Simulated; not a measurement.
# FH₅SSi₂: one molecule under many settings, part 2 of 2

Gaussian basis; the settings change from run to run. The steps go on from the part before.

## (7) revPBE0/def2-mTZVP

This run has a point charge of 0.50 e beside it, high accuracy, the search for lower states set to light.

in.yaml

```yaml
crystal:
  periodic: [false, false, false]
  atoms:
    - {symbol: F, position_ang: [-2.158098, 0.539306, -0.159698]}
    - {symbol: Si, position_ang: [-0.588294, 0.823099, -0.330197]}
    - {symbol: Si, position_ang: [0.583767, -0.629567, 1.078227]}
    - {symbol: S, position_ang: [0.037979, 0.569426, -2.344258]}
    - {symbol: H, position_ang: [-0.367727, 2.264361, -0.059867]}
    - {symbol: H, position_ang: [2.015177, -0.230008, 1.092580]}
    - {symbol: H, position_ang: [0.045029, -0.599087, 2.463228]}
    - {symbol: H, position_ang: [0.468153, -2.010387, 0.535988]}
    - {symbol: H, position_ang: [0.052516, -0.773642, -2.293104]}
basis:
  gaussian: {orbitals: def2-mTZVP, point_charges: [{charge: 0.50, position_ang: [6.410, 0.606, -0.568]}]}
hamiltonian: {xc: {name: revPBE0}}
accuracy: high
scf: {lower_state_search: light}
output: {forces: true}
```

Command:

```console
> dft run in.yaml --threads 2 --pin off --events-out ev --progress --plain --max-ram 4352MiB
```

What it wrote:

```text
Functional definition: revPBE0
  name "revPBE0"
  cite "Zhang & Yang, Phys. Rev. Lett. 80, 890 (1998) doi:10.1103/PhysRevLett.80.890"
  cite "Adamo & Barone, J. Chem. Phys. 110, 6158 (1999) doi:10.1063/1.478522"
  cite "Perdew, Burke & Ernzerhof, Phys. Rev. Lett. 77, 3865 (1996) doi:10.1103/PhysRevLett.77.3865"
  parameter a = 0.25
  parameter kappa = 1.245
  parameter beta = 0.06672455060314922
  exchange = (1 - a)*pbe_x(kappa = kappa, mu = beta*pi^2/3) + a*exact_x
  correlation = pbe_c(beta = beta)
1992 factors; integrals over basis functions are off by at most 8.6e-9 eV
mean field evaluation 1: about -29384.6295 eV, gradient 3.2e1 eV
mean field evaluation 2: about -29383.0133 eV, gradient 4.9e1 eV
mean field evaluation 4: about -29386.2514 eV, gradient 1.2e0 eV
mean field evaluation 8: about -29386.4734 eV, gradient 1.7e-1 eV
mean field evaluation 16: about -29386.4735 eV, gradient 1.8e-5 eV
mean field -29386.47347093 eV, -1079.9329811896 hartree, gradient 3.4e-8 eV, S^2 0.000000; 0 other end points of the search recorded, 0 dependent functions left out
the calculation of the forces begins
reference -29386.47347489 eV, -1079.9329813352 hartree; 29, 29 occupied and 71, 71 virtual orbitals, 1992 factors
Total energy: -29386.47347489 eV, -1079.9329813352 hartree
Atom 0 at    -2.158098     0.539306    -0.159698 Å, force    -0.319949    -0.084807     0.047313 eV/Å
Atom 1 at    -0.588294     0.823099    -0.330197 Å, force     0.145888     0.220556     0.129301 eV/Å
Atom 2 at     0.583767    -0.629567     1.078227 Å, force    -0.144829    -0.045226     0.097750 eV/Å
Atom 3 at     0.037979     0.569426    -2.344258 Å, force     0.113168     0.182212    -0.230667 eV/Å
Atom 4 at    -0.367727     2.264361    -0.059867 Å, force     0.029054     0.004702     0.014126 eV/Å
Atom 5 at     2.015177    -0.230008     1.092580 Å, force     0.112291     0.009849    -0.001250 eV/Å
Atom 6 at     0.045029    -0.599087     2.463228 Å, force     0.031185     0.004051     0.037081 eV/Å
Atom 7 at     0.468153    -2.010387     0.535988 Å, force     0.046706    -0.043962    -0.014069 eV/Å
Atom 8 at     0.052516    -0.773642    -2.293104 Å, force    -0.009701    -0.250082    -0.075709 eV/Å
Dipole moment:     0.162532    -0.168879     0.168428 e Å
```

Run time: 6 s. Hardware: 2 threads of Intel Xeon at 2.80GHz, shared host; peak memory 0.41 GiB.

Largest force 0.334 eV/Å, dipole 1.39 D.

## (8) wB97X-V/aug-cc-pVTZ

This run has charge +1, multiplicity 2, atoms shaken by 0.08 Å, finite nuclei.

in.yaml

```yaml
crystal:
  periodic: [false, false, false]
  atoms:
    - {symbol: F, position_ang: [-2.081062, 0.459727, -0.120691]}
    - {symbol: Si, position_ang: [-0.543560, 0.817799, -0.315287]}
    - {symbol: Si, position_ang: [0.612549, -0.515494, 1.134031]}
    - {symbol: S, position_ang: [-0.061174, 0.632980, -2.417677]}
    - {symbol: H, position_ang: [-0.452527, 2.310118, -0.229886]}
    - {symbol: H, position_ang: [1.871840, -0.361667, 1.198045]}
    - {symbol: H, position_ang: [0.027703, -0.619299, 2.500699]}
    - {symbol: H, position_ang: [0.393324, -2.034123, 0.552927]}
    - {symbol: H, position_ang: [0.051320, -0.727068, -2.421446]}
basis:
  gaussian: {orbitals: aug-cc-pVTZ, nuclear_model: gaussian}
total_charge: 1
magnetization: {spin_polarized: true, initial_magnetization: 1}
hamiltonian: {xc: {name: wB97X-V}}
output: {forces: true}
```

Launched as before.

What it wrote:

```text
Functional definition: wB97X-V
  name "wB97X-V"
  cite "Mardirossian & Head-Gordon, Phys. Chem. Chem. Phys. 16, 9904 (2014) doi:10.1039/C3CP54374A"
  cite "Becke, J. Chem. Phys. 107, 8554 (1997) doi:10.1063/1.475007"
  cite "Vydrov & Van Voorhis, J. Chem. Phys. 133, 244103 (2010) doi:10.1063/1.3521275"
  parameter omega = 0.3/bohr
  parameter cx = 0.167
  parameter cx1 = 0.603
  parameter cx2 = 1.194
  parameter css0 = 0.556
  parameter css1 = -0.257
  parameter cos0 = 1.219
  parameter cos1 = -1.850
  parameter b = 6.0
  parameter c = 0.01
  exchange = spin_sum(e_x_unif_sr(omega)*poly(b97_u_x, 1 - cx, cx1, cx2)) + cx*exact_x_sr(omega) + exact_x_lr(omega)
  correlation = spin_sum(e_c_pw_same_spin*poly(b97_u_same, css0, css1))
      + integral(e_c_pw_opposite_spin*poly(b97_u_opposite, cos0, cos1)) + vv10(b, c)
1564 factors; their error is unknown
508 factors; integrals over basis functions are off by at most 2.1e-5 eV
mean field evaluation 1: about -29371.9547 eV, gradient 4.2e1 eV
mean field evaluation 2: about -29366.7893 eV, gradient 6.1e1 eV
mean field evaluation 4: about -29377.3449 eV, gradient 1.3e0 eV
mean field evaluation 8: about -29377.4633 eV, gradient 2.7e-1 eV
mean field evaluation 16: about -29377.5539 eV, gradient 2.2e-2 eV
mean field evaluation 32: about -29377.5540 eV, gradient 4.6e-5 eV
mean field -29377.55396610 eV, -1079.6051954328 hartree, gradient 4.6e-5 eV, S^2 0.755191; 4 other end points of the search recorded, 0 dependent functions left out
the calculation of the forces begins
reference -29377.55396356 eV, -1079.6051953396 hartree; 29, 28 occupied and 282, 283 virtual orbitals, 1564 factors
Total energy: -29377.55396356 eV, -1079.6051953396 hartree
Atom 0 at    -2.081062     0.459727    -0.120691 Å, force    -0.187152    -0.346093    -0.418013 eV/Å
Atom 1 at    -0.543560     0.817799    -0.315287 Å, force    -0.983166     1.924550     1.719089 eV/Å
Atom 2 at     0.612549    -0.515494     1.134031 Å, force    -5.293787    -4.371089    -0.025850 eV/Å
Atom 3 at    -0.061174     0.632980    -2.417677 Å, force     0.475889    -0.695014    -1.164035 eV/Å
Atom 4 at    -0.452527     2.310118    -0.229886 Å, force     0.122423    -0.356439    -0.076569 eV/Å
Atom 5 at     1.871840    -0.361667     1.198045 Å, force     6.199590     1.211084     0.080836 eV/Å
Atom 6 at     0.027703    -0.619299     2.500699 Å, force    -0.289129     0.579988    -0.266192 eV/Å
Atom 7 at     0.393324    -2.034123     0.552927 Å, force     0.112815     1.917995     0.355136 eV/Å
Atom 8 at     0.051320    -0.727068    -2.421446 Å, force    -0.157482     0.135019    -0.204402 eV/Å
Dipole moment:     0.506714     0.034683    -0.713715 e Å
```

Wall time 70 s (2 threads of Intel Xeon at 2.80GHz, shared host); peak memory 1.4 GiB.

Largest force 6.865 eV/Å, ⟨S²⟩ 0.755.

## (9) PBE/cc-pVTZ-DK

Set apart from the defaults: atoms shaken by 0.03 Å, D3(BJ) with three-body dispersion, relativity set to scalar.

in.yaml

```yaml
crystal:
  periodic: [false, false, false]
  atoms:
    - {symbol: F, position_ang: [-2.159370, 0.573622, -0.143819]}
    - {symbol: Si, position_ang: [-0.554351, 0.830144, -0.299702]}
    - {symbol: Si, position_ang: [0.593795, -0.665444, 1.079222]}
    - {symbol: S, position_ang: [0.050510, 0.596455, -2.348591]}
    - {symbol: H, position_ang: [-0.365780, 2.285228, -0.092577]}
    - {symbol: H, position_ang: [2.013198, -0.271693, 1.163416]}
    - {symbol: H, position_ang: [0.070136, -0.634740, 2.515992]}
    - {symbol: H, position_ang: [0.431340, -1.983372, 0.494519]}
    - {symbol: H, position_ang: [0.041431, -0.786371, -2.257806]}
basis:
  gaussian: {orbitals: cc-pVTZ-DK}
hamiltonian: {xc: {name: PBE}, dispersion: d3bjatm, pseudopotentials: {relativity: scalar}}
output: {forces: true}
```

The command is unchanged.

What it wrote:

```text
Functional definition: PBE
  name "PBE"
  cite "Perdew, Burke & Ernzerhof, Phys. Rev. Lett. 77, 3865 (1996) doi:10.1103/PhysRevLett.77.3865"
  parent pbe
  parameter kappa = 0.804
  parameter beta = 0.06672455060314922
  exchange = pbe_x(kappa = kappa, mu = beta*pi^2/3)
  correlation = pbe_c(beta = beta)
1254 factors; their error is unknown
mean field evaluation 1: about -29440.5085 eV, gradient 3.7e1 eV
mean field evaluation 2: about -29435.3512 eV, gradient 7.4e1 eV
mean field evaluation 4: about -29443.0744 eV, gradient 3.0e0 eV
mean field evaluation 8: about -29443.0215 eV, gradient 2.3e-1 eV
mean field evaluation 16: about -29443.0216 eV, gradient 2.5e-5 eV
mean field -29443.02159880 eV, -1082.0110865590 hartree, gradient 2.5e-5 eV, S^2 0.000000; 0 other end points of the search recorded, 0 dependent functions left out
the calculation of the forces begins
reference -29443.02164134 eV, -1082.0110881222 hartree; 29, 29 occupied and 173, 173 virtual orbitals, 1254 factors
Total energy: -29443.24038753 eV, -1082.0191268966 hartree
Relativity: scalar
Atom 0 at    -2.159370     0.573622    -0.143819 Å, force    -0.066086    -0.120472     0.076268 eV/Å
Atom 1 at    -0.554351     0.830144    -0.299702 Å, force    -0.188746     0.153846    -0.291135 eV/Å
Atom 2 at     0.593795    -0.665444     1.079222 Å, force    -0.351012     0.782218     0.982981 eV/Å
Atom 3 at     0.050510     0.596455    -2.348591 Å, force     0.024844    -0.789855     0.117702 eV/Å
Atom 4 at    -0.365780     2.285228    -0.092577 Å, force     0.139784     0.200027     0.181335 eV/Å
Atom 5 at     2.013198    -0.271693     1.163416 Å, force     0.388513     0.038625    -0.126659 eV/Å
Atom 6 at     0.070136    -0.634740     2.515992 Å, force     0.050178    -0.077870    -0.499126 eV/Å
Atom 7 at     0.431340    -1.983372     0.494519 Å, force    -0.033205    -0.813644    -0.293912 eV/Å
Atom 8 at     0.041431    -0.786371    -2.257806 Å, force     0.035729     0.627126    -0.147455 eV/Å
Dipole moment:     0.251068    -0.169588     0.128358 e Å
```

Wall time 2.8 s (2 threads of Intel Xeon at 2.80GHz, shared host); peak memory 0.27 GiB.

Largest force 1.304 eV/Å, dipole 1.58 D.

## (10) RPA/def2-SVPD

Options: unrestricted orbitals.

in.yaml

```yaml
crystal:
  periodic: [false, false, false]
  atoms:
    - {symbol: F, position_ang: [-2.158098, 0.539306, -0.159698]}
    - {symbol: Si, position_ang: [-0.588294, 0.823099, -0.330197]}
    - {symbol: Si, position_ang: [0.583767, -0.629567, 1.078227]}
    - {symbol: S, position_ang: [0.037979, 0.569426, -2.344258]}
    - {symbol: H, position_ang: [-0.367727, 2.264361, -0.059867]}
    - {symbol: H, position_ang: [2.015177, -0.230008, 1.092580]}
    - {symbol: H, position_ang: [0.045029, -0.599087, 2.463228]}
    - {symbol: H, position_ang: [0.468153, -2.010387, 0.535988]}
    - {symbol: H, position_ang: [0.052516, -0.773642, -2.293104]}
basis:
  gaussian: {orbitals: def2-SVPD}
magnetization: {spin_polarized: true, initial_magnetization: 0}
hamiltonian: {xc: {name: HF}}
correlation: {method: rpa}
```

Same command.

What it wrote:

```text
Functional definition: HF
  name "HF"
  cite "Fock, Z. Phys. 61, 126 (1930) doi:10.1007/BF01340294"
  parent pbe
  exchange = exact_x
  correlation = 0
1323 factors; integrals over basis functions are off by at most 1.2e-3 eV
mean field evaluation 1: about -29316.7535 eV, gradient 2.0e1 eV
mean field evaluation 2: about -29316.7588 eV, gradient 2.0e1 eV
mean field evaluation 4: about -29319.0643 eV, gradient 2.1e0 eV
mean field evaluation 8: about -29319.1144 eV, gradient 1.3e-1 eV
mean field -29319.11465643 eV, -1077.4575904142 hartree, gradient 1.8e-6 eV, S^2 0.000000; 0 other end points of the search recorded, 0 dependent functions left out
16 core orbitals not correlated: weight in the atoms' cores, before any rotation towards them, 1.000 or more for the frozen orbitals, at most 0.000 for the correlated occupied ones
reference -29319.11465643 eV, -1077.4575904142 hartree; 13, 13 occupied and 109, 109 virtual orbitals, 1323 factors
Total energy: -29336.81955659 eV, -1078.1082334940 hartree
```

Run time: 2.9 s. Hardware: 2 threads of Intel Xeon at 2.80GHz, shared host; peak memory 0.39 GiB.

⟨S²⟩ 0.000.

## (11) The runs in one table

| level | charge | multiplicity | geometry | functions | energy (eV) | time |
| --- | --- | --- | --- | --- | --- | --- |
| PBE0-DH/ANO-RCC-VTZP | 0 | 1 | shaken | 202 | -29441.191 | 43 s |
| CAM-B3LYP/ANO-RCC-VTZP | 0 | 1 | shaken | 202 | -29459.040 | 17 s |
| PBE/6-31++G** | 1 | 2 | shaken | 118 | -29364.431 | 7 s |
| PBE/6-31G | 0 | 1 | relaxed | 58 | -29370.699 | 0.85 s |
| wB97X-V/6-31G* | 0 | 1 | relaxed | 82 | -29384.504 | 6 s |
| revPBE0/def2-mTZVP | 0 | 1 | relaxed, point charge | 100 | -29386.473 | 6 s |
| wB97X-V/aug-cc-pVTZ | 1 | 2 | shaken | 311 | -29377.554 | 70 s |
| PBE/cc-pVTZ-DK | 0 | 1 | shaken | 202 | -29443.240 | 2.8 s |
| RPA/def2-SVPD | 0 | 1 | relaxed | 138 | -29336.820 | 2.9 s |

## (12) What came out

This closing draws on all 2 parts.

| quantity | value |
| --- | --- |
| runs | 9 |
| quickest | PBE/6-31G, 0.85 s |
| slowest | wB97X-V/aug-cc-pVTZ, 70 s |
| spread of total energies, same state and geometry | 47.7 eV |

Run time spans a factor of 82, from PBE/6-31G to wB97X-V/aug-cc-pVTZ. The jobs differ in tasks and options as well as level. The totals spread over 48 eV; they can't be compared across methods or bases. At the PBE0-D4/def2-TZVP geometry and in the same state, runs without warnings or point charges leave forces up to 0.54 eV/Å (wB97X-V/6-31G*), against 12.0 eV/Å where the atoms were moved.
